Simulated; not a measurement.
# Li: stress in a strained cell

Aim: deform Li (zz strain of +2 %) and compute stress, forces and field gradients with LAPW, PAW and all-electron datasets made for the crystal.

Method: DFT PBE, scalar-relativistic.

## Step 1: Starting point

Symmetry: R-3m, No. 166, trigonal system. The conventional cell has a = 3.101 Å, b = 3.101 Å, c = 22.765 Å, α = 90.00°, β = 90.00°, γ = 120.00°. Around Li (site symmetry -3m) lie 12 Li at 3.10 Å. Around Li (site symmetry 3m) lie 12 Li at 3.09 to 3.10 Å.

Structure file:

```
Li
1.0
     1.55050    0.89518    7.58830
    -1.55050    0.89518    7.58830
     0.00000   -1.79036    7.58830
Li
3
Direct
  0.00000 0.00000 0.00000
  0.22200 0.22200 0.22200
  0.77800 0.77800 0.77800
```

Atoms are numbered in the order of the input: Li1, Li2, Li3.

## Step 2: The deformed structure

Space group R-3m before, R-3m after.

## Step 3: All-electron LAPW

Contents of input.yaml:

```yaml
crystal:
  lattice:
    - [1.5504989657, 0.8951809952, 7.740066]
    - [-1.5504989657, 0.8951809952, 7.740066]
    - [0.0, -1.7903619905, 7.740066]
  atoms:
    - { symbol: Li, position: [0.0, 0.0, 0.0] }
    - { symbol: Li, position: [0.222, 0.222, 0.222] }
    - { symbol: Li, position: [0.778, 0.778, 0.778] }
kpoints:
  mp_grid: { grid: [12, 12, 12] }
  band_path:
    path:
      - [0.0, 0.0, 0.0]
      - [0.5, 0.5, 0.5]
      - [0.8244158744, 0.1755841256, 0.5]
      - [0.5, -0.1755841256, 0.1755841256]
      - [0.5, 0.0, 0.0]
      - [0.0, 0.0, 0.0]
      - [0.3377920628, -0.3377920628, 0.0]
      - [0.6622079372, 0.0, 0.3377920628]
      - [0.5, 0.0, 0.5]
    npoints: 5
scf:
  occupations: { method: fermi_dirac, width: 0.05 }
hamiltonian:
  xc: pbe
  pseudopotentials: { kind: all_electron, lapw: { basis_error: 0.001 } }
output:
  forces: true
  stress: true
  eigenvalues: true
```

Run with:

```bash
dft run input.yaml --threads 1 --pin off --max-ram 6144MiB --backend cpu --events-out ev --progress --plain --runs-dir out
```

Output, shortened:

```text
LAPW: plane waves up to 4.056 Å⁻¹, error target 1.0e-3 eV per atom; small_component_spin mean_spin; Li in spheres of 1.550 Å, 3 of its electrons in bands, Dirac shells []
[...]
Pseudopotentials: kind: all_electron
Pseudopotential: Li, LAPW, valence charge 3, Koelling and Harmon's equation, gaussian nucleus
Functional definition: PBE
[...]
Crystal: 3 atoms, lattice volume = 64.458 Å³
Basis set: ecut = 62.676913179906876 eV, 63 PW (Γ), FFT grids on a1−a3, a2−a3, a3, exchange–correlation at level 2
Bands: 9, of which v1, the nominal top of the filled ones, is band 5 counted from 1 (4 counted from 0)
Symmetry: 12 space group operations
Space group: R-3m (ITA 166), of the structure as read, at distance tolerance 4.0e-5 Å
k-points: 189 of 1728
[...]
SCF iter   1: F=—  HF=-614.060264 eV  |F-HF|=—  |Δ(HF+E_count)|=         —  Δρ=1.68e-3  dr2=2.51e-3  ethr=2.83e-5  ⟨swp⟩=4.4  Hψ=14937  notcnv=0
[...]
SCF iter   6: F=-614.057827 eV  HF=-614.057827 eV  |F-HF|=5.34e-10  |Δ(HF+E_count)|=   9.69e-8  Δρ=1.04e-6  dr2=2.38e-9  ethr=3.44e-9  ⟨swp⟩=2.0  Hψ=5520  notcnv=0
[...]
NSCF: frozen V_eff on 41 k-points
SCF converged after 6 iterations
Free energy (F): -614.057827 eV
[...]
E sigma→0 (E₀):  -614.051635 eV
Entropy (-TS):   -0.012383 eV (-4.128 meV/atom)
Fermi energy:    0.706679 eV
[...]
--- Forces (eV/Å), atoms counted from 1 ---
  atom   1  Li     0.00000000     0.00000000     0.00000000
  atom   2  Li     0.00000000    -0.00000000     0.00820160
  atom   3  Li     0.00000000     0.00000000    -0.00820160
[...]
--- Stress (GPa, compression-positive) ---
       -0.520043      -0.000000      -0.000000
       -0.000000      -0.520043       0.000000
       -0.000000       0.000000      -1.215204
  P = ⅓ Tr σ = -0.7518 GPa (-7.518 kbar)
--- Band table (eV; the first three rows and the last of 189) ---
  k-point 0: bands = ["-45.8817", "-45.8707", "-45.8664", "-2.7617", "-0.8890", "-0.8875", "5.9360", "5.9620", "13.2385"]
[...]
```

It took 3.6 s on 1 thread of Intel Xeon 6975P-C (Granite Rapids), shared host; peak memory 0.29 GiB.

In short: pressure -0.75 GPa; no gap; largest force 0.008 eV/Å.

## Step 4: PAW on the default files

Contents of input.yaml:

```yaml
crystal:
  lattice:
    - [1.5504989657, 0.8951809952, 7.740066]
    - [-1.5504989657, 0.8951809952, 7.740066]
    - [0.0, -1.7903619905, 7.740066]
  atoms:
    - { symbol: Li, position: [0.0, 0.0, 0.0] }
    - { symbol: Li, position: [0.222, 0.222, 0.222] }
    - { symbol: Li, position: [0.778, 0.778, 0.778] }
kpoints:
  mp_grid: { grid: [12, 12, 12] }
scf:
  occupations: { method: fermi_dirac, width: 0.05 }
hamiltonian:
  xc: pbe
  pseudopotentials: { kind: paw }
output:
  forces: true
  stress: true
  eigenvalues: true
  efg: { contact_densities: true }
  write_density: true
  write_potential: true
  elf: true
  volumetric_format: npy
```

Run with:

```bash
dft run input.yaml --threads 1 --pin off --max-ram 6144MiB --backend cpu --events-out ev --progress --plain --runs-dir out
```

Output:

```text
basis.fft_grid_basis auto: the FFT boxes are laid along the combinations [[1, -1, 0], [0, 1, 0], [0, -1, 1]] of the cell's own vectors, 3.101, 7.944 and 3.101 Å long. The dense box has 24×54×24 points. Along the cell's own vectors, as sized, it would have 54×54×54, 5.06 times as many. Of the 12 symmetry operations that the crystal satisfies within crystal.symmetry.tolerance (time reversal apart; of a slab, those that keep its plane) the dense box along the cell's own vectors carries 12, and the one as laid loses 8 of those. basis.fft_grid_basis: typed keeps the cell's own vectors: state it where this run's energies or levels are differenced outside the engine with another run's, or held beside a run that keeps those vectors. Those combinations have planes normal to reciprocal vector 3, as the cell's own vectors have. Each planar average written beside output.write_density, output.write_potential has a row for each plane of the box: 24. The volumetric files lie along those combinations, not along the cell's own vectors: a cube or XSF file states them, and fields.json those of NumPy files.
Engine: dft
Pseudopotentials: kind: paw
Pseudopotential: Li, paw, valence charge 3, recommended cutoff 420 eV (normal)
[... 1 set-up line as earlier in the session ...]
  parameter kappa = 0.804
  parameter beta = 0.06672455060314922
  exchange = pbe_x(kappa = kappa, mu = beta*pi^2/3)
  correlation = pbe_c(beta = beta)
Crystal: 3 atoms, lattice volume = 64.458 Å³
Basis set: ecut = 420 eV, 1255 PW (Γ), FFT grids on a1−a2, a2, −a2+a3, exchange–correlation on 48×108×48 points (8 copies of the dense FFT grid, shifted against one another)
Bands: 9, of which v1, the nominal top of the filled ones, is band 5 counted from 1 (4 counted from 0)
[... 2 set-up lines as earlier in the session ...]
k-points: 189 of 1728
Non-local potential: Li, projectors of the file, l = 0: 3, l = 1: 2, l = 2: 1
PAW form: soft (Blöchl's): semilocal exchange-correlation on the pseudo side does not see the compensation charge
PAW one-centre angular grid: Li, 110 points (default); XC on 64 Gauss nodes
Initial density: superposition of atomic densities (neutral atoms: chi_scale 0, normalization atom), corrected by the library's trained network
Initial wavefunctions: pseudopotential atomic-orbital guess
Functional: x = pbe(κ = 0.804, μ = 0.2195149727645171), c = pbe(β = 0.06672455060314922)
SCF iter   1: F=—  HF=-614.061719 eV  |F-HF|=—  |Δ(HF+E_count)|=         —  Δρ=1.84e-4  dr2=3.93e-5  ethr=1.77e-3  ⟨swp⟩=4.2  Hψ=9761  notcnv=0
preconditioner: auto → none  [metal: Δε(μ)=0.022 eV  Ē_g=5.174 eV  σ=0.050 eV  W_gap=0.11  n_scr=4 (ndim 8)  ℏωp=8.0 eV  f_vac=0.000  D(μ)=1.51/eV (n_scr^D=4)  sad-step TF]
SCF iter   2: F=—  HF=-614.061599 eV  |F-HF|=—  |Δ(HF+E_count)|=   1.20e-4  Δρ=1.20e-4  dr2=1.59e-5  ethr=4.37e-7  ⟨swp⟩=2.6  Hψ=4118  notcnv=0
SCF iter   3: F=—  HF=-614.061605 eV  |F-HF|=—  |Δ(HF+E_count)|=   6.56e-6  Δρ=1.76e-5  dr2=2.37e-7  ethr=1.77e-7  ⟨swp⟩=1.2  Hψ=1782  notcnv=0
iter 4 did not close the SCF: its close was put off for the readings that it lacked (scf_convergence_deferred on its scf_iter line)
SCF iter   4: F=-614.061605 eV  HF=-614.061605 eV  |F-HF|=8.78e-9  |Δ(HF+E_count)|=   7.66e-8  Δρ=6.02e-6  dr2=1.22e-8  ethr=2.64e-9  ⟨swp⟩=2.0  Hψ=2502  notcnv=0
iter 5 did not close the SCF: its close was put off for the readings that it lacked (scf_convergence_deferred on its scf_iter line)
SCF iter   5: F=-614.061605 eV  HF=-614.061605 eV  |F-HF|=1.92e-8  |Δ(HF+E_count)|=  3.77e-10  Δρ=1.64e-6  dr2=2.24e-8  ethr=1.36e-10  ⟨swp⟩=2.0  Hψ=2520  notcnv=0
SCF iter   6: F=-614.061605 eV  HF=-614.061605 eV  |F-HF|=5.98e-10  |Δ(HF+E_count)|=   2.98e-9  Δρ=5.14e-7  dr2=6.27e-10  ethr=1.36e-10  ⟨swp⟩=3.9  Hψ=6363  notcnv=0
SCF 1 converged in 6 iterations: F = -614.061605 eV  dr2 = 6.27e-10
SCF converged after 6 iterations
Free energy (F): -614.061605 eV
Harris-Foulkes:  -614.061605 eV  (|F-HF|=5.98e-10)
Internal energy: -614.049224 eV  (E = F + TS)
E sigma→0 (E₀):  -614.055415 eV
Entropy (-TS):   -0.012381 eV (-4.127 meV/atom)
Fermi energy:    0.815116 eV
--- Per-component energies (eV) ---
  E_band       = -276.120304
  E_kinetic    = 63.021245
  E_local      = -401.842882  (includes V_loc(G=0)·N_el)
  E_nonlocal   = -99.808855
  E_hartree    = 119.467154
  E_xc         = -29.926759
  E_vxc        = -38.513966  (∫ρ·V_xc dr)
  E_paw        = -63.011999  (= ΣΔE_a)
  E_vpaw       = -37.910313  (= ΣTr[D̂ρ^β])
  E_aug_tail   = 0.000043  (compensation charges beyond the density's cutoff)
  E_ewald      = -201.947170
  E_smearing   = -0.012381  (= −TS)
  E_closure    = 0.000000  (closes the sum)
  Σ components = -614.061605   (vs F -614.061605, Δ=0.00e0)
--- Forces (eV/Å), atoms counted from 1 ---
  atom   1  Li     0.00000000     0.00000000    -0.00000000
  atom   2  Li     0.00000000    -0.00000000     0.00814669
  atom   3  Li     0.00000000     0.00000000    -0.00814669
  max |Σ_I F_I| component: 1.73e-18 eV/Å
--- Stress (GPa, compression-positive) ---
       -0.528583      -0.000000      -0.000000
       -0.000000      -0.528583       0.000000
       -0.000000       0.000000      -1.224330
  P = ⅓ Tr σ = -0.7605 GPa (-7.605 kbar)
--- PAW observables at the nuclei: V_zz in 10²¹ V/m², potentials from the cell's mean, atoms counted from 1 ---
  atom   1  Li V_zz =    -0.003258   η = 0.0000   by run symmetry: allowed
            electrostatic potential = -161.093377 V   contact ρ = 94.720882 e/Å³
  atom   2  Li V_zz =    -0.001927   η = 0.0000   by run symmetry: allowed
            electrostatic potential = -161.104637 V   contact ρ = 94.723523 e/Å³
  atom   3  Li V_zz =    -0.001927   η = 0.0000   by run symmetry: allowed
            electrostatic potential = -161.104637 V   contact ρ = 94.723523 e/Å³
--- Band table (eV; the first three rows and the last of 189) ---
  k-point 0: bands = ["-45.7758", "-45.7649", "-45.7607", "-2.6549", "-0.7811", "-0.7796", "6.0431", "6.0689", "13.3423"]
  k-point 1: bands = ["-45.7749", "-45.7643", "-45.7601", "-2.5437", "-0.7636", "-0.5617", "5.9040", "6.3513", "12.1005"]
  k-point 2: bands = ["-45.7727", "-45.7626", "-45.7585", "-2.2101", "-0.5174", "-0.1064", "5.8625", "6.7764", "10.0465"]
  k-point 188: bands = ["-45.7747", "-45.7675", "-45.7591", "-2.1822", "-2.1776", "0.7558", "3.4171", "10.5878", "10.6309"]
```

Run time: 4.1 s. Hardware: 1 thread of Intel Xeon 6975P-C (Granite Rapids), shared host; peak memory 0.44 GiB.

In short: pressure -0.76 GPa; no gap; largest force 0.008 eV/Å.

The fields are shown in the conventional cell of this run's space group, carried over from its grid by interpolation.

Density in a lattice plane of the grid's cell (edges 3.10 and 23.22 Å, at 0.000 of the third edge), which holds Li.

Ten even steps from ' ' (0.05 e/Å³) to '@' (9.47 e/Å³):
```
            
            
            
..          
            
            
            
            
            
            
            
            
            
            
            
..          
            
            
            
@@..      ..
```
Columns run along the first of these edges and rows up along the second, over one cell in 6 and 20 even steps from the bottom left corner. Atoms in the plane (fractional): Li at (0.00, 0.00), Li at (1.00, 0.22), Li at (1.00, 0.78).

ELF in the same plane.

Values, 12 rows by 6 columns:
```
0.63 0.58 0.34 0.18 0.35 0.58
0.40 0.50 0.61 0.62 0.61 0.50
0.21 0.03 0.34 0.61 0.34 0.03
0.62 0.50 0.11 0.03 0.10 0.50
0.67 0.61 0.35 0.17 0.35 0.61
0.69 0.67 0.61 0.56 0.61 0.67
0.67 0.61 0.35 0.17 0.35 0.61
0.62 0.50 0.10 0.03 0.11 0.50
0.21 0.03 0.34 0.61 0.34 0.03
0.40 0.50 0.61 0.62 0.61 0.50
0.63 0.58 0.35 0.18 0.34 0.58
1.00 0.52 0.12 0.54 0.12 0.52
```
Columns run along the first of these edges and rows up along the second, over one cell in 6 and 12 even steps from the bottom left corner. Atoms in the plane (fractional): Li at (0.00, 0.00), Li at (1.00, 0.22), Li at (1.00, 0.78).

Both are smooth fields of the valence electrons: close to the nuclei they are not physical.

Maxima of ELF outside the ion cores: 0.69 between the atoms, 2.2 Å from Li.

## Step 5: Datasets made for this crystal

Changes to input.yaml since step 4:

```diff
@@ -15,3 +15,3 @@
   xc: pbe
-  pseudopotentials: { kind: paw }
+  pseudopotentials: { kind: all_electron, datasets: crystal }
 output:
@@ -21,5 +21 @@
   efg: { contact_densities: true }
-  write_density: true
-  write_potential: true
-  elf: true
-  volumetric_format: npy
```

Run with:

```bash
dft run input.yaml --threads 1 --pin off --max-ram 6144MiB --backend cpu --events-out ev --progress --plain --runs-dir out
```

Output, shortened:

```text
[...]
[... 1 set-up line as earlier in the session ...]
Pseudopotential: Li, paw, valence charge 1, recommended cutoff 100 eV (normal), Koelling and Harmon's equation, gaussian nucleus
[... 1 set-up line as earlier in the session ...]
[...]
Crystal: 3 atoms, lattice volume = 64.458 Å³
Basis set: ecut = 100 eV, 151 PW (Γ), FFT grids on a1−a3, a2−a3, a3, exchange–correlation on 30×30×54 points (8 copies of the dense FFT grid, shifted against one another)
Bands: 6, of which v1, the nominal top of the filled ones, is band 2 counted from 1 (1 counted from 0)
[... 2 set-up lines as earlier in the session ...]
k-points: 189 of 1728
[...]
SCF iter   1: F=—  HF=-614.032778 eV  |F-HF|=—  |Δ(HF+E_count)|=         —  Δρ=2.49e-3  dr2=5.26e-3  ethr=1.70e-4  ⟨swp⟩=5.9  Hψ=9048  notcnv=0
[...]
  atom   2  Li     0.00000000    -0.00000000     0.00811230
  atom   3  Li     0.00000000     0.00000000    -0.00811230
[...]
--- Stress (GPa, compression-positive) ---
       -0.524128      -0.000000      -0.000000
       -0.000000      -0.524128       0.000000
       -0.000000       0.000000      -1.219545
  P = ⅓ Tr σ = -0.7559 GPa (-7.559 kbar)
--- PAW observables at the nuclei: V_zz in 10²¹ V/m², potentials from the cell's mean, atoms counted from 1 ---
  atom   1  Li V_zz =    -0.002424   η = 0.0000   by run symmetry: allowed
            electrostatic potential = -161.097177 V   contact ρ = 94.725546 e/Å³
  atom   2  Li V_zz =    -0.001450   η = 0.0000   by run symmetry: allowed
            electrostatic potential = -161.107649 V   contact ρ = 94.727790 e/Å³
  atom   3  Li V_zz =    -0.001450   η = 0.0000   by run symmetry: allowed
            electrostatic potential = -161.107649 V   contact ρ = 94.727790 e/Å³
--- Band table (eV; the first three rows and the last of 189) ---
  k-point 0: bands = ["-2.7617", "-0.8891", "-0.8877", "5.9342"]
[...]
```

Run time: 2.8 s. Hardware: 1 thread of Intel Xeon 6975P-C (Granite Rapids), shared host; peak memory 0.34 GiB.

This run gives: pressure -0.76 GPa; largest force 0.008 eV/Å.

## Step 6: Side by side

Stress (GPa, compression positive):

```csv
method,xx,yy,zz,yz,xz,xy
LAPW,-0.52,-0.52,-1.22,0.00,0.00,0.00
PAW,-0.53,-0.53,-1.22,0.00,0.00,0.00
crystal datasets,-0.52,-0.52,-1.22,0.00,0.00,0.00
```

Forces (eV/Å):

```csv
atom,LAPW x,LAPW y,LAPW z,PAW x,PAW y,PAW z,crystal datasets x,crystal datasets y,crystal datasets z
Li1,0.000,0.000,0.000,0.000,0.000,0.000,0.000,0.000,0.000
Li2,0.000,0.000,0.008,0.000,0.000,0.008,0.000,0.000,0.008
Li3,0.000,0.000,-0.008,0.000,0.000,-0.008,0.000,0.000,-0.008
```

```
          method  pressure (GPa)  largest force (eV/Å)  SCF cycles, all passes
            LAPW           -0.75                 0.008                       6
             PAW           -0.76                 0.008                       6
crystal datasets           -0.76                 0.008                       6
```

## Step 7: Outcome

```
                                 quantity                                              value
                                 pressure  LAPW -0.75, PAW -0.76, crystal datasets -0.76 GPa
largest shear or deviatoric stress (LAPW)                                           0.46 GPa
```

What this shows: The largest part of the stress beyond the pressure is 0.46 GPa in size, in the zz component; the atoms are carried along and not relaxed. No run of the undeformed cell stands beside it, so the pressure holds what the given cell had before the change. PAW: stress within 0.01 GPa of LAPW. Crystal datasets: stress within 0.01 GPa of LAPW.
